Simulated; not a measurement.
# W3N4: field gradients as cell or settings change, part 3 of 4

More tests of how the quadrupolar parameters of W3N4 respond to changes of cell, atoms or settings. The cell is an entry of the Crystallography Open Database (COD). Its positions were relaxed in an earlier run. Planned: denser k-mesh and wider smearing, since the run found no gap; ions relaxed at fixed cell; functional r2SCAN at the relaxed positions; z stretched by -3 %, ions relaxed.

DFT, PBE, plane-wave PAW, default files, scalar-relativistic, as far as a step names no other. Earlier steps stand in the parts before.

## (4) Functional r2SCAN at the relaxed positions

The input, input.yaml:

```yaml
crystal:
  lattice:
    - [4.122, 0.0, 0.0]
    - [0.0, 4.122, 0.0]
    - [0.0, 0.0, 4.122]
  atoms:
    - { symbol: W, position: [0.5, 0.5, 0.0], spin: 2.0 }
    - { symbol: W, position: [0.0, 0.5, 0.5], spin: 2.0 }
    - { symbol: W, position: [0.5, 0.0, 0.5], spin: 2.0 }
    - { symbol: "N", position: [0.5, 0.5, 0.5] }
    - { symbol: "N", position: [0.5, 0.0, 0.0] }
    - { symbol: "N", position: [0.0, 0.5, 0.0] }
    - { symbol: "N", position: [0.0, 0.0, 0.5] }
magnetization:
  spin_polarized: true
kpoints:
  mp_grid: { grid: [11, 11, 11] }
scf:
  occupations: { method: fermi_dirac, width: 0.05 }
hamiltonian:
  xc: r2scan
  pseudopotentials: { kind: paw }
output:
  forces: true
  stress: true
  populations: true
  efg:
    quadrupole_moments_barn: { "N": 0.02044 }
    contact_densities: true
```

Command:

```bash
$ dft run input.yaml --threads 1 --pin off --max-ram 3072MiB --backend cpu --events-out ev --progress --plain --runs-dir out
```

Output:

```text
Warning: RAYON_NUM_THREADS=1 ignored (pool sized by the plan → 1); use --threads N
W: output.efg is read without spin–orbit coupling, which moves field gradients at and beside such atoms by some per cent and up to a factor of two; PAW files take it under magnetization.noncollinear and magnetization.spin_orbit
Engine: dft, x86_64-unknown-linux-gnu
Pseudopotentials: kind: paw
Pseudopotential: W, paw, valence charge 14, recommended cutoff 500 eV (meta_gga), W.paw
Pseudopotential: N, paw, valence charge 5, recommended cutoff 500 eV (meta_gga), N.paw
Functional definition: r2SCAN
  parameter k0 = 0.174
  parameter k1 = 0.065
  parameter a1 = 4.9479
  exchange = r2scan_x(k0 = k0, k1 = k1, a1 = a1)
  correlation = r2scan_c
Crystal: 7 atoms, lattice volume = 70.036 Å³
Basis set: ecut = 500 eV, 1791 PW (Γ), exchange–correlation on 128×128×128 points (64 copies of the dense FFT grid, shifted against one another)
Bands: 41, of which v1, the nominal top of the filled ones, is band 31 counted from 1 (30 counted from 0)
Symmetry: 48 space group operations
Space group: Pm-3m (ITA 221), of the structure as read, at distance tolerance 4.1e-5 Å
Magnetic group: BNS 221.92 (UNI 1594), of the structure as read, at distance tolerance 4.1e-5 Å
k-points: 56 of 1331
Non-local potential: W, projectors of the file, l = 0: 3, l = 1: 2, l = 2: 2, l = 3: 1
Non-local potential: N, projectors of the file, l = 0: 2, l = 1: 2, l = 2: 1
PAW form: soft (Blöchl's): semilocal exchange-correlation on the pseudo side does not see the compensation charge
PAW frozen core: W, regenerated for the run's functional (the file was generated under x = pbe(κ = 0.804, μ = 0.2195149727645171), c = pbe(β = 0.06672455060314922))
PAW frozen core: N, regenerated for the run's functional (the file was generated under x = pbe(κ = 0.804, μ = 0.2195149727645171), c = pbe(β = 0.06672455060314922))
PAW one-centre angular grid: W, 590 points (default); XC on 160 Gauss nodes
PAW one-centre angular grid: N, 302 points (default); XC on 160 Gauss nodes
Initial density: superposition of atomic densities (chi_scale 0.1, normalization cell, long waves kept (reshape's long-wave potential 0.00 eV rms))
Starting moments: Σ|m| = 6 μB on 3 of 7 sites
Initial wavefunctions: pseudopotential atomic-orbital guess
Functional: x = r2scan, c = r2scan; τ floored in thin density (d = 2e-4 eV/Å³)
SCF iter   1: F=—  HF=-32733.461634 eV  |F-HF|=—  |Δ(HF+E_count)|=         —  Δρ=8.56e-2 (↑8.56e-2 ↓7.72e-2)  dr2=1.84e1  dr2_τ=6.76e-1  dr2_m=7.07e-1  M=2.546 μB ∫|m|=3.000 μB  β_m=0.52  ethr=3.10e-3  ⟨swp⟩=6.8  Hψ=19196  notcnv=0
Mixer restart at iter 1: flushing history
preconditioner: auto → Kerker (q_TF=auto, 2.673 Å⁻¹)  [metal: Δε(μ)=0.006 eV  Ē_g=12.357 eV  σ=0.050 eV  W_gap=0.03  n_scr=26 (ndim 8)  ℏωp=27.4 eV  f_vac=0.000  D(μ)=2.83/eV (n_scr^D=26)]
spin=Collinear: Kerker preconditioning applied to the charge; magnetization (m = ρ↑ − ρ↓) channel mixes plain (no charge-response kernel on spin).
SCF iter   2: F=—  HF=-32731.412646 eV  |F-HF|=—  |Δ(HF+E_count)|=    2.05e0  Δρ=5.10e-2 (↑5.10e-2 ↓4.33e-2)  dr2=6.19e0  dr2_τ=5.51e-2  dr2_m=2.31e-1  M=2.171 μB ∫|m|=2.648 μB  β_m=1.00  ethr=3.10e-3  ⟨swp⟩=2.9  Hψ=9141  notcnv=0  defer=191  κ⁻¹=1.0e0(r=1)
SCF iter   3: F=—  HF=-32730.642221 eV  |F-HF|=—  |Δ(HF+E_count)|=   7.70e-1  Δρ=1.88e-2 (↑1.88e-2 ↓1.63e-2)  dr2=3.83e-1  dr2_τ=1.14e-2  dr2_m=1.74e-2  M=1.353 μB ∫|m|=1.840 μB  β_m=1.00  ethr=3.10e-3  ⟨swp⟩=3.3  Hψ=9456  notcnv=0  defer=196  κ⁻¹=7.7e-2(r=2)
SCF iter   4: F=—  HF=-32731.074999 eV  |F-HF|=—  |Δ(HF+E_count)|=   4.33e-1  Δρ=1.26e-2 (↑1.26e-2 ↓1.26e-2)  dr2=1.63e-1  dr2_τ=4.45e-3  dr2_m=4.13e-3  M=1.037 μB ∫|m|=1.476 μB  β_m=1.00  ethr=6.18e-4  ⟨swp⟩=2.4  Hψ=6716  notcnv=0  defer=201  κ⁻¹=2.7e-3(r=3)
SCF iter   5: F=—  HF=-32731.854426 eV  |F-HF|=—  |Δ(HF+E_count)|=         —  Δρ=8.47e-3 (↑7.49e-3 ↓8.47e-3)  dr2=2.12e-2  dr2_τ=5.16e-3  dr2_m=3.65e-2  M=0.089 μB ∫|m|=0.297 μB  β_m=0.35  ethr=2.63e-4  ⟨swp⟩=2.4  Hψ=8259  notcnv=0  defer=201
Mixer restart at iter 5: flushing history
SCF iter   6: F=—  HF=-32731.824334 eV  |F-HF|=—  |Δ(HF+E_count)|=   3.01e-2  Δρ=6.21e-3 (↑5.44e-3 ↓6.21e-3)  dr2=1.60e-2  dr2_τ=1.91e-4  dr2_m=1.89e-2  M=0.069 μB ∫|m|=0.251 μB  β_m=0.40  ethr=3.41e-5  ⟨swp⟩=1.6  Hψ=5905  notcnv=0  defer=199  κ⁻¹=1.0e0(r=1)
SCF iter   7: F=—  HF=-32731.800578 eV  |F-HF|=—  |Δ(HF+E_count)|=   2.38e-2  Δρ=2.64e-3 (↑2.32e-3 ↓2.64e-3)  dr2=7.34e-3  dr2_τ=6.86e-5  dr2_m=3.05e-3  M=0.024 μB ∫|m|=0.127 μB  β_m=0.33  ethr=2.59e-5  ⟨swp⟩=2.3  Hψ=8226  notcnv=0  defer=210  κ⁻¹=2.3e-1(r=2)
SCF iter   8: F=—  HF=-32731.797027 eV  |F-HF|=—  |Δ(HF+E_count)|=   3.55e-3  Δρ=1.28e-3 (↑1.28e-3 ↓1.02e-3)  dr2=2.42e-3  dr2_τ=1.20e-5  dr2_m=6.33e-4  M=-0.006 μB ∫|m|=0.035 μB  β_m=0.30  ethr=1.18e-5  ⟨swp⟩=2.0  Hψ=8013  notcnv=0  defer=210  κ⁻¹=7.2e-3(r=3)
SCF iter   9: F=—  HF=-32731.797325 eV  |F-HF|=—  |Δ(HF+E_count)|=   2.98e-4  Δρ=3.71e-4 (↑3.71e-4 ↓3.34e-4)  dr2=3.20e-4  dr2_τ=3.46e-6  dr2_m=2.47e-5  M=-0.000 μB ∫|m|=0.004 μB  β_m=0.30  ethr=3.90e-6  ⟨swp⟩=2.0  Hψ=6726  notcnv=0  defer=213  κ⁻¹=6.5e-4(r=4)
SCF iter  10: F=—  HF=-32731.797250 eV  |F-HF|=—  |Δ(HF+E_count)|=   7.47e-5  Δρ=3.17e-4 (↑2.85e-4 ↓3.17e-4)  dr2=8.61e-5  dr2_τ=1.67e-6  dr2_m=3.69e-5  M=-0.001 μB ∫|m|=0.011 μB  β_m=0.30  ethr=5.16e-7  ⟨swp⟩=2.0  Hψ=6379  notcnv=0  defer=213  κ⁻¹=4.9e-4(r=5)
SCF iter  11: F=—  HF=-32731.797259 eV  |F-HF|=—  |Δ(HF+E_count)|=   8.86e-6  Δρ=1.83e-4 (↑1.83e-4 ↓1.62e-4)  dr2=2.22e-5  dr2_τ=3.91e-7  dr2_m=1.46e-5  M=-0.001 μB ∫|m|=0.009 μB  β_m=0.30  ethr=1.39e-7  ⟨swp⟩=2.6  Hψ=7555  notcnv=0  defer=213  κ⁻¹=1.8e-4(r=6)
SCF iter  12: F=—  HF=-32731.797284 eV  |F-HF|=—  |Δ(HF+E_count)|=   2.52e-5  Δρ=1.01e-4 (↑1.01e-4 ↓5.51e-5)  dr2=4.78e-6  dr2_τ=8.21e-8  dr2_m=3.20e-6  M=-0.001 μB ∫|m|=0.006 μB  β_m=1.00  ethr=3.58e-8  ⟨swp⟩=2.0  Hψ=7511  notcnv=0  defer=212  κ⁻¹=7.4e-5(r=7)
SCF iter  13: F=—  HF=-32731.797293 eV  |F-HF|=—  |Δ(HF+E_count)|=   8.12e-6  Δρ=3.16e-5 (↑3.16e-5 ↓2.43e-5)  dr2=7.30e-7  dr2_τ=2.95e-8  dr2_m=2.23e-7  M=-0.001 μB ∫|m|=0.003 μB  β_m=1.00  ethr=7.71e-9  ⟨swp⟩=2.8  Hψ=8571  notcnv=0  defer=212  κ⁻¹=2.8e-5(r=8)
SCF iter  14: F=—  HF=-32731.797292 eV  |F-HF|=—  |Δ(HF+E_count)|=   1.41e-7  Δρ=1.64e-5 (↑1.64e-5 ↓1.35e-5)  dr2=1.99e-7  dr2_τ=6.85e-9  dr2_m=3.56e-8  M=-0.001 μB ∫|m|=0.002 μB  β_m=1.00  ethr=1.18e-9  ⟨swp⟩=2.4  Hψ=8059  notcnv=0  defer=212  κ⁻¹=3.7e-6(r=8)
SCF iter  15: F=—  HF=-32731.797293 eV  |F-HF|=—  |Δ(HF+E_count)|=   3.19e-7  Δρ=7.31e-6 (↑7.31e-6 ↓6.51e-6)  dr2=4.46e-8  dr2_τ=1.41e-9  dr2_m=5.92e-9  M=-0.000 μB ∫|m|=0.000 μB  β_m=1.00  ethr=3.21e-10  ⟨swp⟩=2.0  Hψ=7638  notcnv=0  defer=212  κ⁻¹=3.8e-6(r=8)
SCF iter  16: F=—  HF=-32731.797293 eV  |F-HF|=—  |Δ(HF+E_count)|=   1.26e-7  Δρ=2.84e-6 (↑2.84e-6 ↓2.40e-6)  dr2=1.14e-8  dr2_τ=1.67e-10  dr2_m=3.12e-10  M=0.000 μB ∫|m|=0.000 μB  β_m=1.00  ethr=7.19e-11  ⟨swp⟩=2.0  Hψ=8085  notcnv=0  defer=212  κ⁻¹=1.2e-6(r=8)
SCF iter  17: F=—  HF=-32731.797293 eV  |F-HF|=—  |Δ(HF+E_count)|=  7.13e-10  Δρ=1.91e-6 (↑1.91e-6 ↓1.32e-6)  dr2=2.25e-9  dr2_τ=1.26e-10  dr2_m=9.66e-10  M=0.000 μB ∫|m|=0.000 μB  β_m=0.50  ethr=1.84e-11  ⟨swp⟩=10.2  Hψ=17500  notcnv=0  κ⁻¹=3.7e-6(r=8)
SCF iter  18: F=—  HF=-32731.797293 eV  |F-HF|=—  |Δ(HF+E_count)|=   3.69e-9  Δρ=7.26e-7 (↑7.26e-7 ↓5.59e-7)  dr2=3.77e-10  dr2_τ=6.37e-12  dr2_m=1.12e-10  M=0.000 μB ∫|m|=0.000 μB  β_m=1.00  ethr=3.63e-12  ⟨swp⟩=3.0  Hψ=10260  notcnv=0  κ⁻¹=3.4e-6(r=8)
SCF iter  19: F=-32731.797293 eV  HF=-32731.797293 eV  |F-HF|=3.17e-10  |Δ(HF+E_count)|=  5.13e-10  Δρ=3.14e-7 (↑2.73e-7 ↓3.14e-7)  dr2=1.07e-10  dr2_τ=2.76e-12  dr2_m=8.44e-12  M=-0.000 μB ∫|m|=0.000 μB  ethr=1.00e-12  ⟨swp⟩=2.5  Hψ=8824  notcnv=0
SCF 1 converged in 19 iterations: F = -32731.797293 eV  dr2 = 1.07e-10
WARN: the starting moments were not kept: the SCF closed with an absolute magnetisation of 6.2e-6 μB, where they sum to 6 μB in size (3 sites). That is at most 0.1 of that sum. Measured as dr2_m measures the in/out step, that magnetisation stands 7.1e-12 eV from none, at or under the dr2_threshold of 1.0e-7 eV: it is no larger than a step whose dr2_m would equal this threshold. The system may hold no moment; this SCF shows only that its start led to no more than that. To try another start: raise the starting moments (crystal.atoms[].spin, magnetization.per_species, magnetization.initial_magnetization, or on a non-collinear deck that types none of these the spinor_matrix: blocks that start its atoms; where the total moment is fixed, keep their sum and leave initial_magnetization as it is; typed ones take the place of any that the run laid by itself, positive ones on a crystal's lanthanoids without a Hubbard term where scf.initial_density.shell_occupations: [] is typed) or, if the notice of its spin-set hold's release reads "site moments contracting" or "site moments show no strong build", lengthen the hold (scf.mixing.spin_hold: { on: { confirm: 4 } }). Each may lead to a state that holds a moment. A second SCF, from the converged charge density, with the starting moments and any scf.initial_density.shell_occupations laid on it anew, would have followed, and was not run: the deck does not ask for one (magnetization.retry_lost_moments is false, the default). To let it run, set magnetization.retry_lost_moments: true and run the deck again, where that key's refused combinations let it; where memory then withholds it, that run's warning says so.
this state was not tested for a lower state beside it, because the mixer in use, unlike msr1, does not test its closes by its own steps (another_mixer; see scf.mixing.algorithm and scf.lower_state_search)
SCF converged after 19 iterations
Magnetization: -0.0000 μB (31.0000 up, 31.0000 down)
Absolute magnetization: 0.0000 μB (∫|ρ↑−ρ↓|, with the PAW one-centre terms)
Spin contamination: 0.0000 ħ² per cell (⟨S²⟩ above its minimum at these occupations)
Per-site moments (μB) at R_I (Å): [(-2.5408055488953384e-7, 0.8501625), (-2.5408055492742443e-7, 0.8501625), (-2.5408055489523786e-7, 0.8501625), (3.791217947279883e-7, 0.8501625), (-1.1561375661114479e-6, 0.8501625), (-1.156137566187027e-6, 0.8501625), (-1.1561375660885259e-6, 0.8501625)]
Free energy (F): -32731.797293 eV
Harris-Foulkes:  -32731.797293 eV  (|F-HF|=3.17e-10)
Internal energy: -32731.775947 eV  (E = F + TS)
E sigma→0 (E₀):  -32731.786620 eV
Entropy (-TS):   -0.021346 eV (-3.049 meV/atom)
Fermi energy:    20.348642 eV
--- Per-component energies (eV) ---
  E_band       = -267.873213
  E_kinetic    = 1901.835427
  E_local      = -2825.404682  (includes V_loc(G=0)·N_el)
  E_nonlocal   = 183.631391
  E_hartree    = 1008.297955
  E_xc         = -991.303773
  E_vxc        = -1124.883538  (∫ρ·V_xc dr)
  E_paw        = -26296.085891  (= ΣΔE_a)
  E_vpaw       = -479.193365  (= ΣTr[D̂ρ^β])
  E_aug_tail   = -0.000054  (compensation charges beyond the density's cutoff)
  E_vtau       = 59.545373  (kinetic-family band-sum trace: ∫τ·v_τ [+ j·A + Jᵃ·Aᵃ] dr)
  E_ewald      = -5710.864215
  E_core_change = -1.882105  (= ΣΔE_core)
  E_smearing   = -0.021346  (= −TS)
  E_closure    = 0.000000  (closes the sum)
  Σ components = -32731.797293   (vs F -32731.797293, Δ=0.00e0)
--- Forces (eV/Å), atoms counted from 1 ---
  atom   1  W      0.00000000    -0.00000000    -0.00000000
  atom   2  W      0.00000000     0.00000000     0.00000000
  atom   3  W      0.00000000    -0.00000000     0.00000000
  atom   4  N      0.00000000     0.00000000     0.00000000
  atom   5  N      0.00000000    -0.00000000     0.00000000
  atom   6  N      0.00000000     0.00000000    -0.00000000
  atom   7  N      0.00000000    -0.00000000    -0.00000000
  max |Σ_I F_I| component: 1.76e-28 eV/Å
--- Stress (GPa, compression-positive) ---
       21.754411       0.000000       0.000000
        0.000000      21.754411       0.000000
        0.000000       0.000000      21.754411
  P = ⅓ Tr σ = 21.7544 GPa (217.544 kbar)
--- PAW observables at the nuclei: V_zz in 10²¹ V/m², potentials from the cell's mean, atoms counted from 1 ---
  atom   1  W  V_zz =   +13.041467   η = 0.0000   by run symmetry: allowed
            electrostatic potential = -14815.901130 V   contact ρ = 8817948.351305 e/Å³   contact ρ_s (e/Å³): all electrons +0.000018, valence +0.000028
  atom   2  W  V_zz =   +13.041467   η = 0.0000   by run symmetry: allowed
            electrostatic potential = -14815.901130 V   contact ρ = 8817948.351305 e/Å³   contact ρ_s (e/Å³): all electrons +0.000018, valence +0.000028
  atom   3  W  V_zz =   +13.041467   η = 0.0000   by run symmetry: allowed
            electrostatic potential = -14815.901130 V   contact ρ = 8817948.351305 e/Å³   contact ρ_s (e/Å³): all electrons +0.000018, valence +0.000028
  atom   4  N  V_zz =    +0.000000   η = 0.0000   by run symmetry: forbidden   C_q = +0.0000 MHz
            electrostatic potential = -527.697376 V   contact ρ = 1409.688473 e/Å³   contact ρ_s (e/Å³): all electrons -0.000005, valence -0.000004
  atom   5  N  V_zz =    -0.110413   η = 0.0000   by run symmetry: allowed   C_q = -0.0546 MHz
            electrostatic potential = -529.127410 V   contact ρ = 1411.476407 e/Å³   contact ρ_s (e/Å³): all electrons +0.000029, valence +0.000026
  atom   6  N  V_zz =    -0.110413   η = 0.0000   by run symmetry: allowed   C_q = -0.0546 MHz
            electrostatic potential = -529.127410 V   contact ρ = 1411.476407 e/Å³   contact ρ_s (e/Å³): all electrons +0.000029, valence +0.000026
  atom   7  N  V_zz =    -0.110413   η = 0.0000   by run symmetry: allowed   C_q = -0.0546 MHz
            electrostatic potential = -529.127410 V   contact ρ = 1411.476407 e/Å³   contact ρ_s (e/Å³): all electrons +0.000029, valence +0.000026
--- Band table (eV; the first three rows and the last of 112) ---
  k-point 0 ↑: bands = ["-57.3694", "-57.2732", "-57.2732", "-21.4926", "-21.4926", "-21.4926", "-20.8961", "-20.8961", "-20.8961", "-20.7371", "-20.7371", "-20.7371", "-0.8045", "1.5957", "2.7040", "2.7040", "13.3717", "13.3717", "13.3717", "14.3982", "14.3982", "14.3982", "15.7130", "15.7130", "15.7130", "16.6271", "16.6271", "16.6271", "17.9691", "17.9691", "17.9691", "19.4807", "19.4807", "19.4807", "20.2039", "20.2039", "22.0159", "23.3223", "23.3223", "23.3223", "24.6827"]
  k-point 1 ↑: bands = ["-57.3676", "-57.2749", "-57.2732", "-21.4851", "-21.4851", "-21.4818", "-20.8985", "-20.8985", "-20.8983", "-20.7544", "-20.7426", "-20.7426", "-0.7327", "1.6542", "2.7100", "2.7764", "13.1136", "13.3163", "13.3163", "14.2274", "14.2274", "14.4246", "15.2761", "15.9463", "15.9463", "16.1670", "16.7066", "16.7066", "17.6500", "17.6988", "17.6988", "19.4125", "19.8434", "19.8434", "20.2445", "20.8604", "22.2815", "23.2646", "23.2646", "23.3230", "24.7573"]
  k-point 2 ↑: bands = ["-57.3626", "-57.2799", "-57.2731", "-21.4642", "-21.4642", "-21.4499", "-20.9063", "-20.9063", "-20.9039", "-20.8037", "-20.7571", "-20.7571", "-0.5324", "1.8141", "2.7291", "2.9794", "12.4421", "13.1691", "13.1691", "13.9491", "13.9491", "14.2799", "14.4981", "15.1413", "16.1985", "16.1985", "17.1218", "17.1218", "17.2301", "17.2634", "17.2634", "19.2293", "20.3202", "20.5582", "20.5582", "21.9965", "22.7389", "23.0661", "23.0661", "23.3251", "24.9807"]
  k-point 55 ↓: bands = ["-57.3062", "-57.3043", "-57.3043", "-21.9764", "-21.3200", "-21.3183", "-21.3183", "-20.8803", "-20.8803", "-20.6204", "-20.6204", "-20.6187", "2.3102", "4.4506", "4.4945", "4.4945", "8.7596", "8.7596", "8.8037", "11.0476", "11.8473", "11.8473", "11.8543", "12.0893", "12.0893", "12.0908", "17.1630", "17.1630", "21.4332", "21.4332", "21.6372", "21.9736", "22.2402", "22.2402", "23.1776", "23.1776", "23.4205", "26.6522", "27.1139", "27.1630", "27.1630"]
--- Löwdin populations: 7 sites ---
  site symbol       q [e]    m [muB]
     0      W     12.9598    -0.0000
     1      W     12.9598    -0.0000
     2      W     12.9598    -0.0000
     3      N      5.6889     0.0000
     4      N      5.7201    -0.0000
     5      N      5.7201    -0.0000
     6      N      5.7201    -0.0000
  spilling = 0.004381 (of n_electrons = 62.000000)
```

It took 51 s on 1 thread of Intel Xeon Platinum 8488C (Sapphire Rapids), shared host; peak memory 0.79 GiB.

The run ends with no gap over 0.1 eV on the mesh, largest force 0.000 eV/Å, pressure 21.8 GPa.

Beside the values of step 3 (V_zz in 10²¹ V/m²):

| site | atoms | V_zz, PBE relaxed | V_zz, r2SCAN | η, PBE relaxed | η, r2SCAN |
| --- | --- | --- | --- | --- | --- |
| W | 1, 2, 3 | 13.53 | 13.04 | 0.00 | 0.00 |
| N4 | 4 | 0.00 | 0.00 | – | – |
| N5 | 5, 6, 7 | -0.085 | -0.11 | 0.00 | 0.00 |

The sizes of the gradients above 0.15 moved by 4 % at W (13.53 to 13.04). The cutoff follows the datasets, from 420 to 500 eV.

[end of part 3 of 4]
